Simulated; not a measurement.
**BeH+ (singlet): correlated methods under varied settings at distance Be1–H2 = 4.414 Å**

What do other methods and options give for BeH+ (singlet) at this geometry, and how long do they take?

Program: an electronic-structure code, Gaussian basis. Level of theory: the settings change from run to run. These are calculated values, not measurements.

41 further runs of the same task are left out: 21 for a known fault of the program, 15 that didn't finish, 5 set aside as unsound or not needed. Runs told in other sessions of the task aren't counted.

## Step 1: What is computed

The geometry derives from a PBE0/def2-TZVP stationary point (not a proven minimum). One bond is set to the value named and the two fragments are kept rigid.

2 atoms, charge 1, spin multiplicity 1.

Atoms are counted from 1 here; the program's logs count them from 0.

No contacts short enough for the rule that draws bonds.

Geometry (Å):

```tsv
atom	x (Å)	y (Å)	z (Å)
Be1	0.0000	0.0000	0.0000
H2	0.0000	0.0000	4.4140
```

## Step 2: CISDTQ/def2-SVP

The input, in.yaml:

```yaml
crystal:
  periodic: [false, false, false]
  atoms:
    - {symbol: Be, position_ang: [0.000000, 0.000000, 0.000000]}
    - {symbol: H, position_ang: [0.000000, 0.000000, 4.414000]}
basis:
  gaussian: {orbitals: def2-SVP}
total_charge: 1
correlation: {active_space: {ras: {orbitals: [2, 0, 12], electrons: 4, max_holes: 4, max_particles: 4}, fixed_orbitals: true}}
accuracy: high
scf: {lower_state_search: off}
```

On the command line:

```sh
dft run in.yaml --threads 1 --pin off --events-out ev --progress --plain --max-ram 2393MiB
```

The log of the run:

```text
Functional definition: HF
  name "HF"
  cite "Fock, Z. Phys. 61, 126 (1930) doi:10.1007/BF01340294"
  parent pbe
  exchange = exact_x
  correlation = 0
these checks for a lower state are left out or cut short: stability, starts, cluster_reference, orbital_swaps, neighbouring_geometries, increment
267 factors; integrals over basis functions are off by at most 4.1e-9 eV
mean field evaluation 1: about -396.1617 eV, gradient 3.5e0 eV
mean field evaluation 2: about -396.1615 eV, gradient 3.5e0 eV
mean field evaluation 4: about -390.5601 eV, gradient 2.1e1 eV
mean field evaluation 8: about -397.8216 eV, gradient 1.2e-1 eV
mean field -397.82171834 eV, -14.6196784957 hartree, gradient 9.1e-9 eV, S^2 0.000000; 0 other end points of the search recorded, 0 dependent functions left out
reference -397.82171834 eV, -14.6196784957 hartree; 2, 2 occupied and 12, 12 virtual orbitals, 267 factors
state -401.66992954 eV, -14.7610976489 hartree
Total energy: -401.66992954 eV, -14.7610976489 hartree
Checks for a lower state left out: stability, starts, cluster_reference, orbital_swaps, neighbouring_geometries, increment
```

It took 0.42 s on 1 thread of Intel Xeon at 2.80GHz, shared host.

From the report: 2,389 determinants.

## Step 3: HF/def2-mTZVP

The input, in.yaml:

```yaml
crystal:
  periodic: [false, false, false]
  atoms:
    - {symbol: Be, position_ang: [0.000000, 0.000000, 0.000000]}
    - {symbol: H, position_ang: [0.000000, 0.000000, 4.414000]}
basis:
  gaussian: {orbitals: def2-mTZVP}
total_charge: 1
magnetization: {spin_polarized: false}
hamiltonian: {xc: hf}
scf: {lower_state_search: off}
output: {forces: true, orbitals: {seedname: orbitals}}
```

Same command.

The log of the run:

```text
Functional definition: HF
  name "HF"
  cite "Fock, Z. Phys. 61, 126 (1930) doi:10.1007/BF01340294"
  parent pbe
  exchange = exact_x
  correlation = 0
these checks for a lower state are left out or cut short: stability, starts, cluster_reference, orbital_swaps, neighbouring_geometries, increment
183 factors; integrals over basis functions are off by at most 1.8e-4 eV
mean field evaluation 1: about -396.6644 eV, gradient 3.7e0 eV
mean field evaluation 2: about -396.6642 eV, gradient 3.7e0 eV
mean field evaluation 4: about -391.0657 eV, gradient 2.2e1 eV
mean field evaluation 8: about -398.2696 eV, gradient 1.5e-1 eV
mean field -398.26976220 eV, -14.6361438039 hartree, gradient 2.3e-6 eV, S^2 0.000000; 0 other end points of the search recorded, 0 dependent functions left out
the calculation of the forces begins
reference -398.26976220 eV, -14.6361438039 hartree; 2, 2 occupied and 12, 12 virtual orbitals, 183 factors
Total energy: -398.26976220 eV, -14.6361438039 hartree
Atom 0 at     0.000000     0.000000     0.000000 Å, force     0.000000    -0.000000     0.450328 eV/Å
Atom 1 at     0.000000     0.000000     4.414000 Å, force    -0.000000    -0.000000    -0.450328 eV/Å
Dipole moment:     0.000000     0.000000     0.781250 e Å
Checks for a lower state left out: stability, starts, cluster_reference, orbital_swaps, neighbouring_geometries, increment
```

It took 0.09 s on 1 thread of Intel Xeon at 2.80GHz, shared host.

## Step 4: CCSDT(Q)/B/cc-pVDZ

The input, in.yaml:

```yaml
crystal:
  periodic: [false, false, false]
  atoms:
    - {symbol: Be, position_ang: [0.000000, 0.000000, 0.000000]}
    - {symbol: H, position_ang: [0.000000, 0.000000, 4.414000]}
basis:
  gaussian: {orbitals: cc-pVDZ}
total_charge: 1
magnetization: {spin_polarized: false}
hamiltonian: {xc: {name: PBE}}
correlation: {method: ccsdt_q_b, electrons: all}
accuracy: high
```

Same command.

The log of the run:

```text
Functional definition: PBE
  name "PBE"
  cite "Perdew, Burke & Ernzerhof, Phys. Rev. Lett. 77, 3865 (1996) doi:10.1103/PhysRevLett.77.3865"
  parent pbe
  parameter kappa = 0.804
  parameter beta = 0.06672455060314922
  exchange = pbe_x(kappa = kappa, mu = beta*pi^2/3)
  correlation = pbe_c(beta = beta)
298 factors; integrals over basis functions are off by at most 2.3e-9 eV
mean field evaluation 1: about -387.9793 eV, gradient 2.3e1 eV
mean field evaluation 2: about -387.9788 eV, gradient 2.3e1 eV
mean field evaluation 4: about -390.0166 eV, gradient 1.7e1 eV
mean field evaluation 8: about -386.5755 eV, gradient 2.6e1 eV
mean field evaluation 16: about -401.6371 eV, gradient 2.8e-3 eV
mean field evaluation 32: about -401.2035 eV, gradient 3.3e0 eV
mean field -401.63712426 eV, -14.7598920773 hartree, gradient 9.9e-8 eV, S^2 0.000000; 1 other end points of the search recorded, 0 dependent functions left out; unrestricted orbitals would lower it
unrestricted determinant -402.04691797 eV, -14.7749517182 hartree, S^2 0.9994
reference -397.92532203 eV, -14.6234858610 hartree; 2, 2 occupied and 17, 17 virtual orbitals, 298 factors
second order -3.34536960 eV of doubles, -0.44255647 eV of singles
cycle   1  -1.95757304 eV  change   -5.9e-1 eV  update   1.3e-1
cycle   2  -2.36588791 eV  change   -4.1e-1 eV  update   1.1e-1
cycle   3  -2.67378907 eV  change   -3.1e-1 eV  update   9.8e-2
cycle   4  -2.91738932 eV  change   -2.4e-1 eV  update   8.9e-2
cycle   5  -3.11611687 eV  change   -2.0e-1 eV  update   8.0e-2
cycle   6  -3.28128863 eV  change   -1.7e-1 eV  update   7.2e-2
cycle   7  -3.41999713 eV  change   -1.4e-1 eV  update   6.4e-2
cycle   8  -3.53704348 eV  change   -1.2e-1 eV  update   5.6e-2
cycle   9  -4.19588781 eV  change   -6.6e-1 eV  update   4.8e-2
cycle  10  -4.19439542 eV  change    1.5e-3 eV  update   1.7e-2
cycle  11  -4.08889961 eV  change    1.1e-1 eV  update   1.7e-2
cycle  12  -4.11692479 eV  change   -2.8e-2 eV  update   1.1e-2
cycle  13  -4.13898814 eV  change   -2.2e-2 eV  update   5.6e-3
cycle  14  -4.14270978 eV  change   -3.7e-3 eV  update   2.7e-4
cycle  15  -4.13981297 eV  change    2.9e-3 eV  update   7.4e-4
cycle  16  -4.13770630 eV  change    2.1e-3 eV  update   5.0e-5
cycle  17  -4.13964274 eV  change   -1.9e-3 eV  update   5.1e-4
cycle  18  -4.13973104 eV  change   -8.8e-5 eV  update   2.8e-5
cycle  19  -4.13976354 eV  change   -3.3e-5 eV  update   7.8e-6
cycle  20  -4.13976216 eV  change    1.4e-6 eV  update   8.4e-7
cycle  21  -4.13976184 eV  change    3.2e-7 eV  update   2.9e-7
cycle  22  -4.13976203 eV  change   -1.8e-7 eV  update   1.4e-7
cycle  23  -4.13976225 eV  change   -2.3e-7 eV  update   3.8e-8
cycle  24  -4.13976231 eV  change   -5.7e-8 eV  update   1.3e-8
cycle  25  -4.13976231 eV  change    5.5e-9 eV  update   5.6e-9
cycle  26  -4.13976230 eV  change    4.2e-9 eV  update   2.3e-9
cycle  27  -4.13976230 eV  change  -4.1e-10 eV  update  6.5e-10
cycle  28  -4.13976230 eV  change  -8.9e-10 eV  update  3.2e-10
cycle  29  -4.13976230 eV  change   2.5e-11 eV  update  1.9e-10
cycle  30  -4.13976230 eV  change   2.3e-10 eV  update  1.1e-10
cycle  31  -4.13976230 eV  change   4.9e-11 eV  update  4.8e-11
perturbative correction 0.00005860 eV, 0.0000021534 hartree
WARN: these amplitudes may be one of several solutions (largest doubles amplitude 1.01, level shift 9.64 eV)
Total energy: -402.06502573 eV, -14.7756171662 hartree
```

Wall time 1 s (1 thread of Intel Xeon at 2.80GHz, shared host).

From the report: correlation -4.1397 eV; T1 0.137; largest double amplitude 1.01. The orbitals are Kohn-Sham ones, so correlation energy and T1 don't compare with those on Hartree-Fock orbitals. The report flags that the cluster equations may have other roots.

## Step 5: CISDTQ/6-31G

The input, in.yaml:

```yaml
crystal:
  periodic: [false, false, false]
  atoms:
    - {symbol: Be, position_ang: [0.000000, 0.000000, 0.000000]}
    - {symbol: H, position_ang: [0.000000, 0.000000, 4.414000]}
basis:
  gaussian: {orbitals: 6-31G}
total_charge: 1
correlation: {active_space: {ras: {orbitals: [1, 0, 9], electrons: 2, max_holes: 4, max_particles: 4}, fixed_orbitals: true}}
scf: {lower_state_search: full}
```

The command is unchanged.

The log of the run:

```text
Functional definition: HF
  name "HF"
  cite "Fock, Z. Phys. 61, 126 (1930) doi:10.1007/BF01340294"
  parent pbe
  exchange = exact_x
  correlation = 0
157 factors; integrals over basis functions are off by at most 4.4e-4 eV
mean field evaluation 1: about -396.4511 eV, gradient 3.3e0 eV
mean field evaluation 2: about -396.4509 eV, gradient 3.3e0 eV
mean field evaluation 4: about -388.4378 eV, gradient 2.1e1 eV
mean field evaluation 8: about -398.1140 eV, gradient 4.0e-2 eV
mean field -398.11405574 eV, -14.6304216971 hartree, gradient 1.1e-6 eV, S^2 0.000000; 0 other end points of the search recorded, 0 dependent functions left out
reference -398.11405574 eV, -14.6304216971 hartree; 2, 2 occupied and 9, 9 virtual orbitals, 157 factors
state -402.01845292 eV, -14.7739056469 hartree
Total energy: -402.01845292 eV, -14.7739056469 hartree
```

It took 0.09 s on 1 thread of Intel Xeon at 2.80GHz, shared host.

From the report: 44 determinants.

## Step 6: CCSD on RHF/aug-cc-pVDZ

The input, in.yaml:

```yaml
crystal:
  periodic: [false, false, false]
  atoms:
    - {symbol: Be, position_ang: [0.000000, 0.000000, 0.000000]}
    - {symbol: H, position_ang: [0.000000, 0.000000, 4.414000]}
basis:
  gaussian: {orbitals: aug-cc-pVDZ}
total_charge: 1
magnetization: {spin_polarized: false}
correlation: {method: ccsd, electrons: all}
output: {forces: true}
```

Launched as before.

The log of the run:

```text
Functional definition: HF
  name "HF"
  cite "Fock, Z. Phys. 61, 126 (1930) doi:10.1007/BF01340294"
  parent pbe
  exchange = exact_x
  correlation = 0
293 factors; integrals over basis functions are off by at most 8.2e-4 eV
mean field evaluation 1: about -396.7138 eV, gradient 3.9e0 eV
mean field evaluation 2: about -396.7139 eV, gradient 3.9e0 eV
mean field evaluation 4: about -392.6887 eV, gradient 2.1e1 eV
mean field evaluation 8: about -398.2814 eV, gradient 2.3e-1 eV
mean field evaluation 16: about -392.5463 eV, gradient 2.1e1 eV
mean field evaluation 32: about -396.5934 eV, gradient 2.6e0 eV
mean field -398.28192767 eV, -14.6365908767 hartree, gradient 8.7e-6 eV, S^2 0.000000; 2 other end points of the search recorded, 0 dependent functions left out; unrestricted orbitals would lower it
determinant -398.28192767 eV, -14.6365908767 hartree, with singles and doubles -401.07215422 eV, -14.7391298111 hartree
determinant -397.79612808 eV, -14.6187380711 hartree, with singles and doubles -400.79452528 eV, -14.7289271357 hartree
determinant -396.66523835 eV, -14.5771786399 hartree, with no singles and doubles
determinant -398.28192767 eV, -14.6365908767 hartree, with singles and doubles -402.07700079 eV, -14.7760572415 hartree
determinant -397.79612808 eV, -14.6187380711 hartree, with singles and doubles -402.07657620 eV, -14.7760416380 hartree
mean field evaluation 64: about -398.9091 eV, gradient 3.9e0 eV
unrestricted determinant -402.06209959 eV, -14.7755096323 hartree, S^2 0.9994
reference -398.28192767 eV, -14.6365908767 hartree; 2, 2 occupied and 30, 30 virtual orbitals, 293 factors
second order -2.51228613 eV of doubles, -0.00000000 eV of singles
cycle   1  -1.55192205 eV  change   -5.4e-1 eV  update   1.5e-1
cycle   2  -1.97008070 eV  change   -4.2e-1 eV  update   1.4e-1
cycle   3  -2.29848729 eV  change   -3.3e-1 eV  update   1.3e-1
cycle   4  -2.56740968 eV  change   -2.7e-1 eV  update   1.2e-1
cycle   5  -2.79022596 eV  change   -2.2e-1 eV  update   1.0e-1
cycle   6  -2.97566428 eV  change   -1.9e-1 eV  update   9.1e-2
cycle   7  -3.12969945 eV  change   -1.5e-1 eV  update   7.9e-2
cycle   8  -3.25707436 eV  change   -1.3e-1 eV  update   6.7e-2
cycle   9  -3.36179660 eV  change   -1.0e-1 eV  update   5.6e-2
cycle  10  -3.83313138 eV  change   -4.7e-1 eV  update   4.7e-2
cycle  11  -3.85719498 eV  change   -2.4e-2 eV  update   1.0e-2
cycle  12  -3.75652396 eV  change    1.0e-1 eV  update   1.8e-2
cycle  13  -3.77712950 eV  change   -2.1e-2 eV  update   9.5e-3
cycle  14  -3.78920138 eV  change   -1.2e-2 eV  update   4.9e-3
cycle  15  -3.79644636 eV  change   -7.2e-3 eV  update   1.6e-3
cycle  16  -3.79640636 eV  change    4.0e-5 eV  update   3.7e-4
cycle  17  -3.79570550 eV  change    7.0e-4 eV  update   3.7e-4
cycle  18  -3.79506282 eV  change    6.4e-4 eV  update   1.8e-4
cycle  19  -3.79506279 eV  change    2.6e-8 eV  update   4.4e-6
cycle  20  -3.79506493 eV  change   -2.1e-6 eV  update   1.8e-6
cycle  21  -3.79506514 eV  change   -2.0e-7 eV  update   4.6e-7
WARN: these amplitudes may be one of several solutions (largest doubles amplitude 1.12, level shift 7.53 eV)
the calculation of the forces begins
mean field evaluation 96: about -398.2818 eV, gradient 2.8e-2 eV
Total energy: -402.07699281 eV, -14.7760569481 hartree
Atom 0 at     0.000000     0.000000     0.000000 Å, force     0.000000     0.000000     0.025330 eV/Å
Atom 1 at     0.000000     0.000000     4.414000 Å, force     0.000000    -0.000000    -0.025330 eV/Å
Dipole moment:    -0.000000    -0.000000    -0.840710 e Å
```

Wall time 0.69 s (1 thread of Intel Xeon at 2.80GHz, shared host).

From the report: correlation -3.7951 eV; T1 0.222; largest double amplitude 1.12. The report flags that the cluster equations may have other roots.

## Step 7: CCSD/x2c-TZVPPall

The input, in.yaml:

```yaml
crystal:
  periodic: [false, false, false]
  atoms:
    - {symbol: Be, position_ang: [0.000000, 0.000000, 0.000000]}
    - {symbol: H, position_ang: [0.000000, 0.000000, 4.414000]}
basis:
  gaussian: {orbitals: x2c-TZVPPall}
total_charge: 1
magnetization: {spin_polarized: true, initial_magnetization: 0}
hamiltonian: {xc: {name: B3LYP}, pseudopotentials: {relativity: scalar}}
correlation: {method: ccsd, electrons: valence}
output: {forces: true}
```

Same command.

The log of the run:

```text
Functional definition: B3LYP
  name "B3LYP"
  cite "Stephens, Devlin, Chabalowski & Frisch, J. Phys. Chem. 98, 11623 (1994) doi:10.1021/j100096a001"
  cite "Becke, Phys. Rev. A 38, 3098 (1988) doi:10.1103/PhysRevA.38.3098"
  cite "Lee, Yang & Parr, Phys. Rev. B 37, 785 (1988) doi:10.1103/PhysRevB.37.785"
  cite "Vosko, Wilk & Nusair, Can. J. Phys. 58, 1200 (1980) doi:10.1139/p80-159"
  parameter a0 = 0.2
  parameter ax = 0.72
  parameter ac = 0.81
  exchange = (1 - a0 - ax)*slater_x + ax*b88_x + a0*exact_x
  correlation = (1 - ac)*vwn_rpa_c + ac*lyp_c
222 factors; integrals over basis functions are off by at most 7.1e-4 eV
mean field evaluation 1: about -391.6197 eV, gradient 1.8e1 eV
mean field evaluation 2: about -391.6163 eV, gradient 1.8e1 eV
mean field evaluation 4: about -400.0062 eV, gradient 5.4e0 eV
mean field evaluation 8: about -400.0062 eV, gradient 5.4e0 eV
mean field evaluation 16: about -402.6069 eV, gradient 2.8e-6 eV
mean field evaluation 32: about -403.9251 eV, gradient 2.6e-1 eV
mean field evaluation 64: about -400.2184 eV, gradient 2.5e0 eV
mean field evaluation 96: about -402.3024 eV, gradient 1.7e-1 eV
mean field -403.92991360 eV, -14.8441505312 hartree, gradient 2.8e-6 eV, S^2 0.923422; 4 other end points of the search recorded, 0 dependent functions left out
reference -401.76247636 eV, -14.7644986820 hartree; 2, 2 occupied and 31, 31 virtual orbitals, 222 factors
second order -0.82557046 eV of doubles, -0.27823816 eV of singles
cycle   1  -1.20924095 eV  change   -1.1e-1 eV  update   3.9e-2
cycle   2  -1.27430737 eV  change   -6.5e-2 eV  update   2.4e-2
cycle   3  -1.26524464 eV  change    9.1e-3 eV  update   4.3e-3
cycle   4  -1.26600361 eV  change   -7.6e-4 eV  update   2.4e-3
cycle   5  -1.26695625 eV  change   -9.5e-4 eV  update   4.4e-4
cycle   6  -1.26677144 eV  change    1.8e-4 eV  update   1.5e-4
cycle   7  -1.26679377 eV  change   -2.2e-5 eV  update   6.8e-5
cycle   8  -1.26681913 eV  change   -2.5e-5 eV  update   5.6e-5
cycle   9  -1.26681853 eV  change    6.0e-7 eV  update   5.5e-5
cycle  10  -1.26680844 eV  change    1.0e-5 eV  update   5.3e-5
cycle  11  -1.26680896 eV  change   -5.1e-7 eV  update   5.2e-5
cycle  12  -1.26682201 eV  change   -1.3e-5 eV  update   5.0e-5
cycle  13  -1.26681554 eV  change    6.5e-6 eV  update   4.6e-5
cycle  14  -1.26681175 eV  change    3.8e-6 eV  update   4.1e-5
cycle  15  -1.26683077 eV  change   -1.9e-5 eV  update   3.0e-5
cycle  16  -1.26683054 eV  change    2.4e-7 eV  update   1.2e-5
cycle  17  -1.26682796 eV  change    2.6e-6 eV  update   3.7e-6
cycle  18  -1.26682792 eV  change    4.8e-8 eV  update   1.4e-6
cycle  19  -1.26682779 eV  change    1.3e-7 eV  update   4.0e-7
the calculation of the forces begins
Total energy: -403.02930415 eV, -14.8110537444 hartree
Relativity: scalar
Atom 0 at     0.000000     0.000000     0.000000 Å, force    -0.000000    -0.000000     0.014364 eV/Å
Atom 1 at     0.000000     0.000000     4.414000 Å, force     0.000000     0.000000    -0.014364 eV/Å
Dipole moment:    -0.000000    -0.000000    -0.859343 e Å
```

It took 2 s on 1 thread of Intel Xeon at 2.80GHz, shared host.

From the report: ⟨S²⟩ of the determinant 0.923 (pure singlet: 0.00); correlation -1.2668 eV; T1 0.091; largest double amplitude 0.02. The determinant of CCSD (⟨S²⟩ 0.92) is far from a pure spin state, so its energy mixes those of several spin states; that is harmless only where they are near-degenerate. The orbitals are Kohn-Sham ones, so correlation energy and T1 don't compare with those on Hartree-Fock orbitals.

## Step 8: FCI/cc-pVTZ

The input, in.yaml:

```yaml
crystal:
  periodic: [false, false, false]
  atoms:
    - {symbol: Be, position_ang: [0.000000, 0.000000, 0.000000]}
    - {symbol: H, position_ang: [0.000000, 0.000000, 4.414000]}
basis:
  gaussian: {orbitals: cc-pVTZ}
total_charge: 1
correlation: {method: fci, electrons: outside_noble_gas}
```

Launched as before.

The log of the run:

```text
Functional definition: HF
  name "HF"
  cite "Fock, Z. Phys. 61, 126 (1930) doi:10.1007/BF01340294"
  parent pbe
  exchange = exact_x
  correlation = 0
390 factors; integrals over basis functions are off by at most 2.0e-7 eV
mean field evaluation 1: about -396.6762 eV, gradient 3.8e0 eV
mean field evaluation 2: about -396.6761 eV, gradient 3.8e0 eV
mean field evaluation 4: about -391.1397 eV, gradient 2.2e1 eV
mean field evaluation 8: about -398.2882 eV, gradient 1.6e-1 eV
mean field -398.28836236 eV, -14.6368273471 hartree, gradient 2.6e-6 eV, S^2 0.000000; 0 other end points of the search recorded, 0 dependent functions left out; unrestricted orbitals would lower it
mean field evaluation 16: about -399.3756 eV, gradient 5.3e0 eV
unrestricted determinant -402.11297192 eV, -14.7773791559 hartree, S^2 0.9994
1 core orbitals not correlated: weight in the atoms' cores, before any rotation towards them, 1.000 or more for the frozen orbitals, at most 0.000 for the correlated occupied ones
reference -398.28836236 eV, -14.6368273471 hartree; 1, 1 occupied and 42, 42 virtual orbitals, 390 factors
state -402.11476638 eV, -14.7774451015 hartree
Total energy: -402.11476638 eV, -14.7774451015 hartree
```

It took 0.33 s on 1 thread of Intel Xeon at 2.80GHz, shared host.

From the report: 577 determinants, symmetry A1.

(Part 1 of 2 ends here.)
